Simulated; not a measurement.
# C2H7BS: one molecule under many settings, part 2 of 2

Gaussian basis; the settings change from run to run. Earlier steps stand in the parts before.

## 6. MP2/aug-pcseg-2

Options: multiplicity 3, atoms shaken by 0.15 Å, density fitting with def2-universal-jkfit, high accuracy.

in.yaml reads:

```yaml
crystal:
  periodic: [false, false, false]
  atoms:
    - {symbol: C, position_ang: [-1.061000, 0.384702, -0.090453]}
    - {symbol: C, position_ang: [-0.075739, -0.468963, 0.437784]}
    - {symbol: B, position_ang: [1.328108, 0.162523, 0.331382]}
    - {symbol: S, position_ang: [2.574323, -0.355078, -1.010889]}
    - {symbol: H, position_ang: [-1.472568, 0.803704, -0.854348]}
    - {symbol: H, position_ang: [-1.508442, 1.036217, 0.971101]}
    - {symbol: H, position_ang: [-2.435103, -0.132372, 0.368905]}
    - {symbol: H, position_ang: [-0.413526, -0.893469, 1.338464]}
    - {symbol: H, position_ang: [-0.306682, -1.150413, -0.356430]}
    - {symbol: H, position_ang: [1.195092, 1.293203, 0.457186]}
    - {symbol: H, position_ang: [1.942714, -1.621368, -1.272333]}
basis:
  gaussian: {orbitals: aug-pcseg-2, fitting: {mean_field: def2-universal-jkfit}}
magnetization: {spin_polarized: true, initial_magnetization: 2}
hamiltonian: {xc: {name: HF}}
correlation: {method: mp2}
accuracy: high
```

Started as:

```bash
$ dft run in.yaml --threads 2 --pin off --events-out ev --progress --plain --max-ram 32768MiB --backend cuda --devices 0, --max-vram 18GiB
```

Log:

```text
Functional definition: HF
  name "HF"
  cite "Fock, Z. Phys. 61, 126 (1930) doi:10.1007/BF01340294"
  parent pbe
  exchange = exact_x
  correlation = 0
479 factors; integrals over basis functions are off by at most 1.3e0 eV
mean field evaluation 1: about -13648.1444 eV, gradient 2.5e1 eV
mean field evaluation 2: about -13651.4688 eV, gradient 1.4e1 eV
mean field evaluation 4: about -13653.0992 eV, gradient 2.3e0 eV
mean field evaluation 8: about -13653.5416 eV, gradient 1.4e0 eV
mean field evaluation 16: about -13653.8889 eV, gradient 1.4e-8 eV
mean field evaluation 32: about -13653.3796 eV, gradient 1.5e0 eV
mean field -13653.88888875 eV, -501.7711617234 hartree, gradient 1.4e-8 eV, S^2 2.021561; 2 other end points of the search recorded, 0 dependent functions left out
8 core orbitals not correlated: weight in the atoms' cores, before any rotation towards them, 1.000 or more for the frozen orbitals, at most 0.000 for the correlated occupied ones
reference -13653.88888875 eV, -501.7711617234 hartree; 13, 11 occupied and 328, 330 virtual orbitals, 479 factors
second order -16.83606583 eV of doubles, -0.00000000 eV of singles
Total energy: -13670.72495458 eV, -502.3898757306 hartree
```

It took 9.5 s on 1 × H100 (card shared with other runs) with 2 threads, shared host; peak host memory 0.83 GiB.

⟨S²⟩ 2.022.

## 7. B2GP-PLYP/6-31++G**

in.yaml reads:

```yaml
crystal:
  periodic: [false, false, false]
  atoms:
    - {symbol: C, position_ang: [-1.404487, 0.465318, 0.135651]}
    - {symbol: C, position_ang: [-0.178100, -0.442970, 0.221024]}
    - {symbol: B, position_ang: [1.183149, 0.310305, 0.088623]}
    - {symbol: S, position_ang: [2.596888, -0.266592, -0.822166]}
    - {symbol: H, position_ang: [-1.485231, 0.930372, -0.849884]}
    - {symbol: H, position_ang: [-1.350190, 1.270351, 0.872100]}
    - {symbol: H, position_ang: [-2.328352, -0.089971, 0.313557]}
    - {symbol: H, position_ang: [-0.152633, -0.908713, 1.218841]}
    - {symbol: H, position_ang: [-0.263746, -1.273507, -0.487423]}
    - {symbol: H, position_ang: [1.369777, 1.357024, 0.640698]}
    - {symbol: H, position_ang: [2.078326, -1.408617, -1.310223]}
basis:
  gaussian: {orbitals: "6-31++G**"}
hamiltonian: {xc: {name: B2GP-PLYP}}
```

Started as:

```bash
$ dft run in.yaml --threads 2 --pin off --events-out ev --progress --plain --max-ram 32768MiB --backend cpu
```

Log, shortened:

```text
Functional definition: B2GP-PLYP
  name "B2GP-PLYP"
  cite "Karton, Tarnopolsky, Lamère, Schatz & Martin, J. Phys. Chem. A 112, 12868 (2008) doi:10.1021/jp801805p"
  cite "Becke, Phys. Rev. A 38, 3098 (1988) doi:10.1103/PhysRevA.38.3098"
  cite "Lee, Yang & Parr, Phys. Rev. B 37, 785 (1988) doi:10.1103/PhysRevB.37.785"
[...]
1099 factors; integrals over basis functions are off by at most 1.2e-3 eV
[...]
mean field -13685.20556648 eV, -502.9220284026 hartree, gradient 4.7e-6 eV, S^2 0.000000; 0 other end points of the search recorded, 0 dependent functions left out
8 core orbitals not correlated: weight in the atoms' cores, before any rotation towards them, 1.000 or more for the frozen orbitals, at most 0.000 for the correlated occupied ones
reference -13685.20572965 eV, -502.9220343989 hartree; 12, 12 occupied and 102, 102 virtual orbitals, 1099 factors
second order -16.10994709 eV of doubles, -0.00000000 eV of singles
Total energy: -13691.00531060 eV, -503.1351650678 hartree
```

Wall time 3.9 s (2 threads, shared host); peak memory 0.25 GiB.

## 8. PBEsol/aug-cc-pVTZ

This run has charge +1, multiplicity 2, D3(BJ) with three-body dispersion, the search for lower states set to light.

Changes to in.yaml since step 7:

```diff
@@ -15,3 +15,7 @@
 basis:
-  gaussian: {orbitals: "6-31++G**"}
-hamiltonian: {xc: {name: B2GP-PLYP}}
+  gaussian: {orbitals: aug-cc-pVTZ}
+total_charge: 1
+magnetization: {spin_polarized: true, initial_magnetization: 1}
+hamiltonian: {xc: {name: PBEsol}, dispersion: d3bjatm}
+scf: {lower_state_search: light}
+output: {forces: true}
```

Started as:

```bash
$ dft run in.yaml --threads 2 --pin off --events-out ev --progress --plain --max-ram 32768MiB --backend cuda --devices 0, --max-vram 18GiB
```

Log, shortened:

```text
Functional definition: PBEsol
  name "PBEsol"
  cite "Perdew et al., Phys. Rev. Lett. 100, 136406 (2008) doi:10.1103/PhysRevLett.100.136406"
  cite "Perdew, Burke & Ernzerhof, Phys. Rev. Lett. 77, 3865 (1996) doi:10.1103/PhysRevLett.77.3865"
  parent pbesol
[...]
1414 factors; their error is unknown
[...]
mean field -13652.37011698 eV, -501.7153478902 hartree, gradient 1.0e-5 eV, S^2 0.752950; 8 other end points of the search recorded, 0 dependent functions left out
[...]
reference -13652.37016809 eV, -501.7153497683 hartree; 20, 19 occupied and 329, 330 virtual orbitals, 1414 factors
Total energy: -13652.45190530 eV, -501.7183535556 hartree
Atom 0 at    -1.404487     0.465318     0.135651 Å, force     1.457632    -0.162269     0.860853 eV/Å
Atom 1 at    -0.178100    -0.442970     0.221024 Å, force    -1.720141     0.666056    -1.952138 eV/Å
Atom 2 at     1.183149     0.310305     0.088623 Å, force     0.095214     0.454895     1.482606 eV/Å
Atom 3 at     2.596888    -0.266592    -0.822166 Å, force     0.442641     0.337197    -0.834044 eV/Å
Atom 4 at    -1.485231     0.930372    -0.849884 Å, force    -0.318373    -0.010831    -0.617696 eV/Å
Atom 5 at    -1.350190     1.270351     0.872100 Å, force    -0.005960     0.170063     0.214783 eV/Å
Atom 6 at    -2.328352    -0.089971     0.313557 Å, force    -0.596352    -0.358510    -0.185398 eV/Å
Atom 7 at    -0.152633    -0.908713     1.218841 Å, force     0.662325     0.027828     0.894532 eV/Å
Atom 8 at    -0.263746    -1.273507    -0.487423 Å, force    -0.046441    -0.248889    -0.196831 eV/Å
Atom 9 at     1.369777     1.357024     0.640698 Å, force    -0.045997    -0.005832     0.214626 eV/Å
Atom 10 at     2.078326    -1.408617    -1.310223 Å, force     0.075452    -0.869708     0.118706 eV/Å
Dipole moment:    -0.133099    -0.243804     0.000981 e Å
```

Run time: 11 s. Hardware: 1 × H100 (card shared with other runs) with 2 threads, shared host; peak host memory 0.92 GiB.

Largest force 2.686 eV/Å, ⟨S²⟩ 0.753.

## 9. PBE0/def2-SVPD

Options: D3(BJ) dispersion.

Changes to in.yaml since step 8:

```diff
@@ -15,7 +15,3 @@
 basis:
-  gaussian: {orbitals: aug-cc-pVTZ}
-total_charge: 1
-magnetization: {spin_polarized: true, initial_magnetization: 1}
-hamiltonian: {xc: {name: PBEsol}, dispersion: d3bjatm}
-scf: {lower_state_search: light}
-output: {forces: true}
+  gaussian: {orbitals: def2-SVPD}
+hamiltonian: {xc: {name: PBE0}, dispersion: d3bj}
```

Started as:

```bash
$ dft run in.yaml --threads 2 --pin off --events-out ev --progress --plain --max-ram 32768MiB --backend cpu
```

Log:

```text
Functional definition: PBE0
  name "PBE0"
  cite "Adamo & Barone, J. Chem. Phys. 110, 6158 (1999) doi:10.1063/1.478522"
  cite "Perdew, Burke & Ernzerhof, Phys. Rev. Lett. 77, 3865 (1996) doi:10.1103/PhysRevLett.77.3865"
  parent pbe
  parameter a = 0.25
  parameter kappa = 0.804
  parameter beta = 0.06672455060314922
  exchange = (1 - a)*pbe_x(kappa = kappa, mu = beta*pi^2/3) + a*exact_x
  correlation = pbe_c(beta = beta)
1220 factors; their error is unknown
mean field evaluation 1: about -13682.2671 eV, gradient 4.7e1 eV
mean field evaluation 2: about -13679.2668 eV, gradient 5.7e1 eV
mean field evaluation 4: about -13688.0233 eV, gradient 2.1e0 eV
mean field evaluation 8: about -13688.0363 eV, gradient 2.0e-2 eV
mean field evaluation 16: about -13688.0980 eV, gradient 2.1e-5 eV
mean field -13688.09804260 eV, -503.0283249396 hartree, gradient 2.1e-5 eV, S^2 0.000000; 0 other end points of the search recorded, 0 dependent functions left out
reference -13688.09808385 eV, -503.0283264553 hartree; 20, 20 occupied and 123, 123 virtual orbitals, 1220 factors
Total energy: -13688.28072442 eV, -503.0350383724 hartree
```

Wall time 2.5 s (2 threads, shared host); peak memory 0.25 GiB.

## 10. B97/6-31G*

Options: unrestricted orbitals.

Changes to in.yaml since step 9:

```diff
@@ -15,3 +15,5 @@
 basis:
-  gaussian: {orbitals: def2-SVPD}
-hamiltonian: {xc: {name: PBE0}, dispersion: d3bj}
+  gaussian: {orbitals: "6-31G*"}
+magnetization: {spin_polarized: true, initial_magnetization: 0}
+hamiltonian: {xc: {name: B97}}
+output: {forces: true}
```

The command is unchanged.

Log, shortened:

```text
Functional definition: B97
  name "B97"
  cite "Becke, J. Chem. Phys. 107, 8554 (1997) doi:10.1063/1.475007"
[...]
      + integral(e_c_pw_opposite_spin*poly(b97_u_opposite, cos0, cos1, cos2))
819 factors; integrals over basis functions are off by at most 9.0e-4 eV
[...]
mean field -13697.88532689 eV, -503.3880010032 hartree, gradient 1.7e-5 eV, S^2 0.000000; 0 other end points of the search recorded, 0 dependent functions left out
[...]
reference -13697.88534511 eV, -503.3880016727 hartree; 20, 20 occupied and 58, 58 virtual orbitals, 819 factors
Total energy: -13697.88534511 eV, -503.3880016727 hartree
Atom 0 at    -1.404487     0.465318     0.135651 Å, force    -0.199181     0.144708    -0.017258 eV/Å
Atom 1 at    -0.178100    -0.442970     0.221024 Å, force     0.098150    -0.208993     0.040120 eV/Å
Atom 2 at     1.183149     0.310305     0.088623 Å, force    -0.074320     0.356331     0.218624 eV/Å
Atom 3 at     2.596888    -0.266592    -0.822166 Å, force     0.457113    -0.002272    -0.178504 eV/Å
Atom 4 at    -1.485231     0.930372    -0.849884 Å, force    -0.028146     0.081145    -0.161710 eV/Å
Atom 5 at    -1.350190     1.270351     0.872100 Å, force    -0.006488     0.134863     0.119854 eV/Å
Atom 6 at    -2.328352    -0.089971     0.313557 Å, force    -0.166961    -0.090085     0.029183 eV/Å
Atom 7 at    -0.152633    -0.908713     1.218841 Å, force    -0.014961    -0.082063     0.154965 eV/Å
Atom 8 at    -0.263746    -1.273507    -0.487423 Å, force    -0.043164    -0.151426    -0.112858 eV/Å
Atom 9 at     1.369777     1.357024     0.640698 Å, force     0.006982     0.017164     0.018585 eV/Å
Atom 10 at     2.078326    -1.408617    -1.310223 Å, force    -0.029024    -0.199371    -0.111001 eV/Å
Dipole moment:    -0.252663    -0.199133    -0.000188 e Å
```

Run time: 6.5 s. Hardware: 2 threads, shared host; peak memory 0.3 GiB.

Largest force 0.491 eV/Å, dipole 1.55 D, ⟨S²⟩ 0.000.

## 11. All runs side by side

| level | charge | multiplicity | geometry | functions | energy (eV) | time |
| --- | --- | --- | --- | --- | --- | --- |
| revPBE0/def2-mTZVPP | 0 | 3 | relaxed | 119 | -13693.838 | 13 s |
| HF/6-31G* | 0 | 1 | shaken | 78 | -13659.673 | 1.5 s |
| wB97/cc-pVTZ | 0 | 1 | relaxed | 222 | -13701.443 | 6.5 s |
| B3LYP5/6-31G | 0 | 3 | relaxed | 54 | -13689.742 | 7.5 s |
| MP2/aug-pcseg-2 | 0 | 3 | shaken | 349 | -13670.725 | 9.5 s |
| B2GP-PLYP/6-31++G** | 0 | 1 | relaxed | 122 | -13691.005 | 3.9 s |
| PBEsol/aug-cc-pVTZ | 1 | 2 | relaxed | 349 | -13652.452 | 11 s |
| PBE0/def2-SVPD | 0 | 1 | relaxed | 143 | -13688.281 | 2.5 s |
| B97/6-31G* | 0 | 1 | relaxed | 78 | -13697.885 | 6.5 s |

## 12. Summary of results

What follows sums up all 2 parts.

```
                                         quantity                      value
                                             runs                          9
                                         quickest           HF/6-31G*, 1.5 s
                                          slowest  revPBE0/def2-mTZVPP, 13 s
spread of total energies, same state and geometry                    13.2 eV
```

What this shows: Run time spans a factor of 8, from HF/6-31G* to revPBE0/def2-mTZVPP. The jobs differ in tasks and options as well as level. The totals spread over 13 eV; they can't be compared across methods or bases. At the PBE0-D4/def2-TZVP geometry and in the same state, runs without warnings or point charges leave forces up to 0.49 eV/Å (B97/6-31G*), against 9.8 eV/Å where the atoms were moved.

Hardware used for the timed runs behind this: 2 threads (processor not recorded), plus one NVIDIA H100 GPU for 2 of the runs. Some GPUs were shared, and the program was a development build.
